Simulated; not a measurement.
# CuO: energy against volume, part 2 of 2

The task, for CuO: follow the energy without spin against volume.

DFT PBE+U, scalar-relativistic, plane waves, PAW. The steps go on from the part before.

## Step 6: V/V0 = 0.96, start: no spin polarisation

input.yaml reads:

```yaml
crystal:
  lattice:
    - [1.9640597285, -2.1244444051, 0.0]
    - [1.9640597285, 2.1244444051, 0.0]
    - [0.0, 0.0, 5.0862447552]
  atoms:
    - { symbol: Cu, position: [0.0, 0.5, 0.0] }
    - { symbol: Cu, position: [0.5, 0.0, 0.5] }
    - { symbol: O, position: [0.5, 0.5, 0.25] }
    - { symbol: O, position: [0.5, 0.5, 0.75] }
basis:
  ecutwfc: 420
kpoints:
  mp_grid: { grid: [14, 14, 8] }
hamiltonian:
  xc: pbe
  hubbard: { sites: [{ species: Cu, l: d, u_eff: 4.0 }] }
scf:
  occupations: { method: gaussian, width: 0.1 }
output:
  forces: true
  stress: true
  eigenvalues: true
```

Launch:

```
$ dft run input.yaml --threads 1 --pin off --max-ram 2560MiB --backend cpu --events-out ev --progress --plain --runs-dir out
```

The log of the run, shortened:

```text
Warning: RAYON_NUM_THREADS=1 ignored (pool sized by the plan → 1); use --threads N
Cu: projections on atomic orbitals take those of the free atom [Ne] 3s2 3p6 3d10 4s1, of charge +0.00 (hamiltonian.pseudopotentials.projection_atoms); the dataset's partial waves leave at most 2.0e-6 of an orbital's norm unspanned inside its sphere
O: projections on atomic orbitals take those of the free atom [He] 2s2 2p4, of charge +0.00 (hamiltonian.pseudopotentials.projection_atoms); the dataset's partial waves leave at most 1.9e-8 of an orbital's norm unspanned inside its sphere
[...]
Pseudopotentials: kind: paw
Pseudopotential: Cu, paw, valence charge 19, recommended cutoff 420 eV (normal), Cu.paw
Pseudopotential: O, paw, valence charge 6, recommended cutoff 420 eV (normal), O.paw
Functional definition: PBE
[...]
Crystal: 4 atoms, lattice volume = 42.445 Å³
[...]
SCF iter   1: F=—  HF=-14380.325736 eV  |F-HF|=—  |Δ(HF+E_count)|=         —  Δρ=6.51e-2  dr2=1.10e0  ethr=2.17e-3  ⟨swp⟩=1.0  Hψ=39964  notcnv=0
[...]
SCF iter  10: F=-14380.682799 eV  HF=-14380.682799 eV  |F-HF|=7.05e-9  |Δ(HF+E_count)|=   7.66e-8  Δρ=4.40e-6  dr2=7.06e-9  ethr=2.00e-10  ⟨swp⟩=6.2  Hψ=33221  notcnv=0
[...]
SCF converged after 10 iterations
Free energy (F): -14380.682799 eV
[...]
E sigma→0 (E₀):  -14380.676940 eV
Entropy (-TS):   -0.011717 eV (-2.929 meV/atom)
Fermi energy:    11.271076 eV
[...]
--- Forces (eV/Å), atoms counted from 1 ---
  atom   1  Cu     0.00000000     0.00000000     0.00000000
  atom   2  Cu     0.00000000     0.00000000     0.00000000
  atom   3  O      0.00000000     0.00000000     0.00000000
  atom   4  O      0.00000000     0.00000000     0.00000000
[...]
--- Stress (GPa, compression-positive) ---
        9.401836       0.000000       0.000000
        0.000000       9.545225       0.000000
        0.000000       0.000000      12.801378
  P = ⅓ Tr σ = 10.5828 GPa (105.828 kbar)
--- Band table (eV; the first three rows and the last of 285) ---
[...]
Occupation matrices written to <dir>
```

Run time: 31 s. Hardware: 1 thread of Arm Neoverse V1, shared host; peak memory 0.71 GiB.

Result: -3595.1692 eV/atom at zero smearing, pressure 10.58 GPa and no gap on the mesh. The log warns that the count of filled bands differs between k-points.

## Step 7: V/V0 = 1.04, start: no spin polarisation

input.yaml: that of step 6 with these lines changed.

```diff
@@ -2,5 +2,5 @@
   lattice:
-    - [1.9640597285, -2.1244444051, 0.0]
-    - [1.9640597285, 2.1244444051, 0.0]
-    - [0.0, 0.0, 5.0862447552]
+    - [2.0171679519, -2.1818894341, 0.0]
+    - [2.0171679519, 2.1818894341, 0.0]
+    - [0.0, 0.0, 5.2237769386]
   atoms:
```

Launch:

```
$ dft run input.yaml --threads 1 --pin off --max-ram 2560MiB --backend cpu --events-out ev --progress --plain --runs-dir out
```

The log of the run, shortened:

```text
Warning: RAYON_NUM_THREADS=1 ignored (pool sized by the plan → 1); use --threads N
Cu: projections on atomic orbitals take those of the free atom [Ne] 3s2 3p6 3d10 4s1, of charge +0.00 (hamiltonian.pseudopotentials.projection_atoms); the dataset's partial waves leave at most 2.0e-6 of an orbital's norm unspanned inside its sphere
O: projections on atomic orbitals take those of the free atom [He] 2s2 2p4, of charge +0.00 (hamiltonian.pseudopotentials.projection_atoms); the dataset's partial waves leave at most 1.9e-8 of an orbital's norm unspanned inside its sphere
[...]
[... 4 set-up lines as earlier in the session ...]
[...]
Crystal: 4 atoms, lattice volume = 45.982 Å³
[...]
SCF iter   1: F=—  HF=-14380.574400 eV  |F-HF|=—  |Δ(HF+E_count)|=         —  Δρ=7.64e-2  dr2=1.83e0  ethr=3.10e-3  ⟨swp⟩=4.9  Hψ=29306  notcnv=0
[...]
SCF iter  11: F=-14380.764692 eV  HF=-14380.764692 eV  |F-HF|=6.46e-9  |Δ(HF+E_count)|=   8.60e-8  Δρ=1.15e-5  dr2=1.33e-8  ethr=2.00e-10  ⟨swp⟩=6.1  Hψ=31168  notcnv=0
[...]
SCF converged after 11 iterations
Free energy (F): -14380.764692 eV
[...]
E sigma→0 (E₀):  -14380.758670 eV
Entropy (-TS):   -0.012043 eV (-3.011 meV/atom)
Fermi energy:    9.759617 eV
[...]
--- Forces (eV/Å), atoms counted from 1 ---
  atom   1  Cu     0.00000000     0.00000000    -0.00000000
  atom   2  Cu     0.00000000     0.00000000     0.00000000
  atom   3  O     -0.00000000     0.00000000     0.00000000
  atom   4  O      0.00000000     0.00000000    -0.00000000
[...]
--- Stress (GPa, compression-positive) ---
       -1.130050      -0.000000       0.000000
       -0.000000      -2.160875      -0.000000
        0.000000      -0.000000      -3.331394
  P = ⅓ Tr σ = -2.2074 GPa (-22.074 kbar)
--- Band table (eV; the first three rows and the last of 285) ---
[...]
Occupation matrices written to <dir>
```

Run time: 31 s. Hardware: 1 thread of Arm Neoverse V1, shared host; peak memory 0.75 GiB.

Result: -3595.1897 eV/atom at zero smearing, pressure -2.21 GPa and no gap on the mesh. The log warns that the count of filled bands differs between k-points.

## Step 8: V/V0 = 1.1, start: no spin polarisation

input.yaml: that of step 7 with these lines changed.

```diff
@@ -2,5 +2,5 @@
   lattice:
-    - [2.0171679519, -2.1818894341, 0.0]
-    - [2.0171679519, 2.1818894341, 0.0]
-    - [0.0, 0.0, 5.2237769386]
+    - [2.0552366769, -2.2230668426, 0.0]
+    - [2.0552366769, 2.2230668426, 0.0]
+    - [0.0, 0.0, 5.3223619511]
   atoms:
```

Launch:

```
$ dft run input.yaml --threads 1 --pin off --max-ram 2560MiB --backend cpu --events-out ev --progress --plain --runs-dir out
```

The log of the run, shortened:

```text
Warning: RAYON_NUM_THREADS=1 ignored (pool sized by the plan → 1); use --threads N
Cu: projections on atomic orbitals take those of the free atom [Ne] 3s2 3p6 3d10 4s1, of charge +0.00 (hamiltonian.pseudopotentials.projection_atoms); the dataset's partial waves leave at most 2.0e-6 of an orbital's norm unspanned inside its sphere
O: projections on atomic orbitals take those of the free atom [He] 2s2 2p4, of charge +0.00 (hamiltonian.pseudopotentials.projection_atoms); the dataset's partial waves leave at most 1.9e-8 of an orbital's norm unspanned inside its sphere
[...]
[... 4 set-up lines as earlier in the session ...]
[...]
Crystal: 4 atoms, lattice volume = 48.635 Å³
[...]
SCF iter   1: F=—  HF=-14380.623856 eV  |F-HF|=—  |Δ(HF+E_count)|=         —  Δρ=8.44e-2  dr2=2.50e0  ethr=3.10e-3  ⟨swp⟩=4.8  Hψ=29414  notcnv=0
[...]
SCF iter  11: F=-14380.671866 eV  HF=-14380.671866 eV  |F-HF|=7.24e-9  |Δ(HF+E_count)|=   1.25e-7  Δρ=1.19e-5  dr2=1.61e-8  ethr=2.00e-10  ⟨swp⟩=6.2  Hψ=32580  notcnv=0
[...]
SCF converged after 11 iterations
Free energy (F): -14380.671866 eV
[...]
E sigma→0 (E₀):  -14380.665784 eV
Entropy (-TS):   -0.012164 eV (-3.041 meV/atom)
Fermi energy:    8.775061 eV
[...]
--- Forces (eV/Å), atoms counted from 1 ---
  atom   1  Cu    -0.00000000     0.00000000     0.00000000
  atom   2  Cu     0.00000000     0.00000000     0.00000000
  atom   3  O      0.00000000     0.00000000     0.00000000
  atom   4  O      0.00000000     0.00000000    -0.00000000
[...]
--- Stress (GPa, compression-positive) ---
       -6.415517       0.000000       0.000000
        0.000000      -8.023957       0.000000
        0.000000       0.000000     -11.451139
  P = ⅓ Tr σ = -8.6302 GPa (-86.302 kbar)
--- Band table (eV; the first three rows and the last of 285) ---
[...]
Occupation matrices written to <dir>
```

It took 34 s on 1 thread of Arm Neoverse V1, shared host; peak memory 0.77 GiB.

Result: -3595.1664 eV/atom at zero smearing, pressure -8.63 GPa and no gap on the mesh. The log warns that the count of filled bands differs between k-points.

## Step 9: V/V0 = 1.18, start: no spin polarisation

input.yaml: that of step 8 with these lines changed.

```diff
@@ -2,5 +2,5 @@
   lattice:
-    - [2.0552366769, -2.2230668426, 0.0]
-    - [2.0552366769, 2.2230668426, 0.0]
-    - [0.0, 0.0, 5.3223619511]
+    - [2.1038992992, -2.2757032437, 0.0]
+    - [2.1038992992, 2.2757032437, 0.0]
+    - [0.0, 0.0, 5.4483815439]
   atoms:
```

Launch:

```
$ dft run input.yaml --threads 1 --pin off --max-ram 2560MiB --backend cpu --events-out ev --progress --plain --runs-dir out
```

The log of the run, shortened:

```text
Warning: RAYON_NUM_THREADS=1 ignored (pool sized by the plan → 1); use --threads N
Cu: projections on atomic orbitals take those of the free atom [Ne] 3s2 3p6 3d10 4s1, of charge +0.00 (hamiltonian.pseudopotentials.projection_atoms); the dataset's partial waves leave at most 2.0e-6 of an orbital's norm unspanned inside its sphere
O: projections on atomic orbitals take those of the free atom [He] 2s2 2p4, of charge +0.00 (hamiltonian.pseudopotentials.projection_atoms); the dataset's partial waves leave at most 1.9e-8 of an orbital's norm unspanned inside its sphere
[...]
[... 4 set-up lines as earlier in the session ...]
[...]
Crystal: 4 atoms, lattice volume = 52.172 Å³
[...]
SCF iter   1: F=—  HF=-14380.569392 eV  |F-HF|=—  |Δ(HF+E_count)|=         —  Δρ=9.38e-2  dr2=3.48e0  ethr=3.10e-3  ⟨swp⟩=4.6  Hψ=29656  notcnv=0
[...]
SCF iter  11: F=-14380.413197 eV  HF=-14380.413197 eV  |F-HF|=2.65e-8  |Δ(HF+E_count)|=   3.91e-8  Δρ=1.29e-5  dr2=3.75e-8  ethr=2.00e-10  ⟨swp⟩=5.7  Hψ=30441  notcnv=0
[...]
SCF converged after 11 iterations
Free energy (F): -14380.413197 eV
[...]
E sigma→0 (E₀):  -14380.407067 eV
Entropy (-TS):   -0.012260 eV (-3.065 meV/atom)
Fermi energy:    7.624475 eV
[...]
--- Forces (eV/Å), atoms counted from 1 ---
  atom   1  Cu     0.00000000     0.00000000     0.00000000
  atom   2  Cu     0.00000000    -0.00000000     0.00000000
  atom   3  O      0.00000000     0.00000000     0.00000000
  atom   4  O      0.00000000     0.00000000     0.00000000
[...]
--- Stress (GPa, compression-positive) ---
      -11.129668       0.000000       0.000000
        0.000000     -13.234700       0.000000
        0.000000       0.000000     -18.702365
  P = ⅓ Tr σ = -14.3556 GPa (-143.556 kbar)
--- Band table (eV; the first three rows and the last of 285) ---
[...]
Occupation matrices written to <dir>
```

Run time: 37 s. Hardware: 1 thread of Arm Neoverse V1, shared host; peak memory 0.81 GiB.

This run gives -3595.1018 eV/atom at zero smearing, pressure -14.36 GPa and no gap on the mesh. The log warns that the count of filled bands differs between k-points.

## Step 10: What the volume changes

The cell is scaled evenly at fixed fractional positions; V0 is the volume of the base cell. Start: no spin polarisation.

```csv
V/V0,energy above the lowest (meV/atom),pressure (GPa)
0.80,380,62.5
0.86,177,37.3
0.92,61.4,19.5
0.96,20.4,10.6
1.00,1.43,3.5
1.04,0.00,-2.2
1.10,23.2,-8.6
1.18,87.9,-14.4
```

## Step 11: Summary of results

What follows sums up all 2 parts.

```
                                  quantity        value
lowest point, start “no spin polarisation”  V/V0 = 1.04
```

What this shows: For the start “no spin polarisation” the lowest point lies at V/V0 = 1.04. The pressure passes through zero near V/V0 = 1.024, about 11.32 Å³/atom. The base cell is magnetic, so this curve without spin is not the ground state's. The final runs have no spin polarisation, so a magnetic state may lie lower.
